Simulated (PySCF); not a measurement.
# SbH2Cl (SMILES [H][Sb]([H])[Cl]) at r2SCAN/STO-3G

Aim: the vertical ionisation energy of SbH2Cl at r2SCAN/STO-3G, from 2 runs. Input form: a Python script.

The results are computed with PySCF 2.14.0.

6 further runs of the same task are left out: 6 set aside as unsound or not needed.

## 1. The system as given

SbH2Cl: 4 atoms, total charge 0, spin state singlet. As SMILES, `[H][Sb]([H])[Cl]`. Geometry: a GFN2-xTB relaxation, a rough one for these elements and not checked as a minimum.

Bond lengths: Sb1–Cl4 2.339 Å, Sb1–H2 1.703 Å, Sb1–H3 1.703 Å. Angles: H2–Sb1–Cl4 92.2°, H3–Sb1–Cl4 92.3°, H2–Sb1–H3 87.7°.

## 2. A single-point energy at r2SCAN/STO-3G

Contents of input.py:

```python
# SbH2Cl
from pyscf import gto, dft

mol = gto.M(
    atom='''
Sb     0.109396     0.215070     1.538577
H      2.743334     0.228543    -0.309688
H     -1.077201     2.529172    -0.355779
Cl    -1.775530    -2.972785    -0.873110
''',
    basis='sto-3g',
    spin=0,
    unit='bohr',
    verbose=4,
    max_memory=1860,
)

mf = dft.RKS(mol, xc='r2scan')
mf.grids.level = 5
mf.conv_tol = 1e-10
mf.kernel()
if not mf.converged:
    mf = mf.newton().run(mf.mo_coeff, mf.mo_occ)

e_final = mf.e_tot
print('Final energy', e_final)
```

Launch:

```sh
$ OMP_NUM_THREADS=1 python input.py
```

Output:

```text
PySCF version 2.14.0

[INPUT] num. atoms = 4
[INPUT] num. electrons = 70
[INPUT] charge = 0
[INPUT] spin (= nelec alpha-beta = 2S) = 0
[INPUT] symmetry False subgroup None
[INPUT] Mole.unit = bohr
[INPUT] Symbol           X                Y                Z      unit          X                Y                Z       unit  Magmom
[INPUT]  1 Sb     0.057889870166   0.113810142753   0.814179885646 AA    0.109396000000   0.215070000000   1.538577000000 Bohr   0.0
[INPUT]  2 H      1.451709834742   0.120939747315  -0.163879832095 AA    2.743334000000   0.228543000000  -0.309688000000 Bohr   0.0
[INPUT]  3 H     -0.570030220780   1.338380184897  -0.188270138924 AA   -1.077201000000   2.529172000000  -0.355779000000 Bohr   0.0
[INPUT]  4 Cl    -0.939570013305  -1.573130074965  -0.462029914626 AA   -1.775530000000  -2.972785000000  -0.873110000000 Bohr   0.0

nuclear repulsion = 234.209017594906
number of shells = 18
number of NR pGTOs = 114
number of NR cGTOs = 38
basis = sto-3g
ecp = {}

******** <class 'pyscf.dft.rks.RKS'> ********
method = RKS
initial guess = minao
damping factor = 0
level_shift factor = 0
DIIS = <class 'pyscf.scf.diis.CDIIS'>
diis_start_cycle = 1
diis_space = 8
diis_damp = 0
SCF conv_tol = 1e-10
SCF conv_tol_grad = None
SCF max_cycles = 50
direct_scf = True
direct_scf_tol = 1e-13
XC library pyscf.dft.libxc version 7.0.0
    S. Lehtola, C. Steigemann, M. J.T. Oliveira, and M. A.L. Marques.,  SoftwareX 7, 1–5 (2018)
XC functionals = r2scan
    J. W. Furness, A. D. Kaplan, J. Ning, J. P. Perdew, and J. Sun.,  J. Phys. Chem. Lett. 11, 8208-8215 (2020)
    J. W. Furness, A. D. Kaplan, J. Ning, J. P. Perdew, and J. Sun.,  J. Phys. Chem. Lett. 11, 9248-9248 (2020)
    J. W. Furness, A. D. Kaplan, J. Ning, J. P. Perdew, and J. Sun.,  J. Phys. Chem. Lett. 11, 8208-8215 (2020)
    J. W. Furness, A. D. Kaplan, J. Ning, J. P. Perdew, and J. Sun.,  J. Phys. Chem. Lett. 11, 9248-9248 (2020)
radial grids:
    Treutler-Ahlrichs [JCP 102, 346 (1995); DOI:10.1063/1.469408] (M4) radial grids

becke partition: Becke, JCP 88, 2547 (1988); DOI:10.1063/1.454033
pruning grids: <function nwchem_prune>
grids dens level: 5
symmetrized grids: False
atomic radii adjust function: <function treutler_atomic_radii_adjust>
small_rho_cutoff = 0
Set gradient conv threshold to 1e-05
Initial guess from minao.
tot grids = 137136
init E= -6691.7669262991
  HOMO = -0.526833221171368  LUMO = -0.333160059585701  gap/eV = 5.27012
cycle= 1 E= -6709.99038349048  delta_E= -18.2  |g|= 0.291  |ddm|= 2.44
  HOMO = -0.132599709148979  LUMO = 0.0586061307700013  gap/eV = 5.20298
cycle= 2 E= -6710.0049162624  delta_E= -0.0145  |g|= 0.194  |ddm|= 1.09
  HOMO = -0.160785573997388  LUMO = 0.0317515868876715  gap/eV = 5.23920
cycle= 3 E= -6710.02760588373  delta_E= -0.0227  |g|= 0.025  |ddm|= 0.569
  HOMO = -0.159008301556294  LUMO = 0.0333960489592228  gap/eV = 5.23559
cycle= 4 E= -6710.02800311381  delta_E= -0.000397  |g|= 0.00114  |ddm|= 0.0704
  HOMO = -0.159036344050574  LUMO = 0.0333533441234649  gap/eV = 5.23519
cycle= 5 E= -6710.02800434796  delta_E= -1.23e-06  |g|= 9.38e-05  |ddm|= 0.00554
  HOMO = -0.159045006487331  LUMO = 0.0333441477921482  gap/eV = 5.23518
cycle= 6 E= -6710.02800435337  delta_E= -5.41e-09  |g|= 1.52e-05  |ddm|= 0.000276
  HOMO = -0.159044498470816  LUMO = 0.0333445692737284  gap/eV = 5.23517
cycle= 7 E= -6710.02800435352  delta_E= -1.53e-10  |g|= 6.11e-06  |ddm|= 7.74e-05
  HOMO = -0.159044710365092  LUMO = 0.0333441954406933  gap/eV = 5.23517
cycle= 8 E= -6710.02800435356  delta_E= -4.18e-11  |g|= 2.47e-07  |ddm|= 2.3e-05
  HOMO = -0.159044709208881  LUMO = 0.0333442084045452  gap/eV = 5.23517
Extra cycle  E= -6710.02800435356  delta_E= 5.46e-12  |g|= 2.01e-07  |ddm|= 1.41e-06
converged SCF energy = -6710.02800435356
Final energy -6710.0280043535595
```

It took 6.3 s on 1 thread of Arm Neoverse V1, shared host; peak memory 0.28 GiB.

## 3. The doublet cation, same level

Contents of input.py:

```python
from pyscf import gto, dft

mol = gto.Mole()
mol.atom = [
    ('Sb', (0.057890, 0.113810, 0.814180)),
    ('H', (1.451710, 0.120940, -0.163880)),
    ('H', (-0.570030, 1.338380, -0.188270)),
    ('Cl', (-0.939570, -1.573130, -0.462030)),
]
mol.max_memory = 1860
mol.verbose = 3
mol.basis = 'sto-3g'
mol.spin = 1
mol.charge = 1
mol.build()

mf = dft.UKS(mol)
mf.xc = 'r2scan'
mf.conv_tol = 1e-10
mf.grids.level = 5
mf.kernel()
if not mf.converged:
    mf = mf.newton().run(mf.mo_coeff, mf.mo_occ)

etot = mf.e_tot
print('Final energy', etot)
```

Launch:

```sh
$ OMP_NUM_THREADS=1 python input.py
```

Output:

```text
WARN: HOMO -0.526833229027512 >= LUMO -0.526833229027552

converged SCF energy = -6709.73536165358  <S^2> = 0.75109084  2S+1 = 2.0010905
Final energy -6709.735361653577
```

Wall time 13 s (1 thread of Arm Neoverse V1, shared host); peak memory 0.29 GiB.

## 4. Outcome

At r2SCAN/STO-3G:

| quantity | value |
| --- | --- |
| singlet SbH2Cl: total energy | -6710.02800 Eh |
| singlet SbH2Cl: dipole moment | 2.55 D |
| singlet SbH2Cl: HOMO energy | -4.33 eV |
| singlet SbH2Cl: LUMO energy | 0.91 eV |
| singlet SbH2Cl: HOMO–LUMO gap | 5.24 eV |
| doublet cation: total energy | -6709.73536 Eh |
| doublet cation: HOMO energy (highest over α and β) | -12.67 eV |
| doublet cation: LUMO energy (lowest over α and β) | -11.48 eV |
| doublet cation: ⟨S²⟩ | 0.751 |
| vertical ionisation energy (to the doublet cation) | 7.963 eV |

The vertical ionisation energy comes to 7.96 eV (768 kJ/mol). The negative HOMO energy of the first species, 4.33 eV, lies 3.64 eV below that difference. In a minimal basis such a difference can be off by several eV, whatever the method. Mulliken charges (singlet SbH2Cl) run from -0.34 on Cl4 to +0.51 on Sb1. Relativity is left out (singlet SbH2Cl) although the molecule holds a heavy atom. Relativity is left out (doublet cation) although the molecule holds a heavy atom.
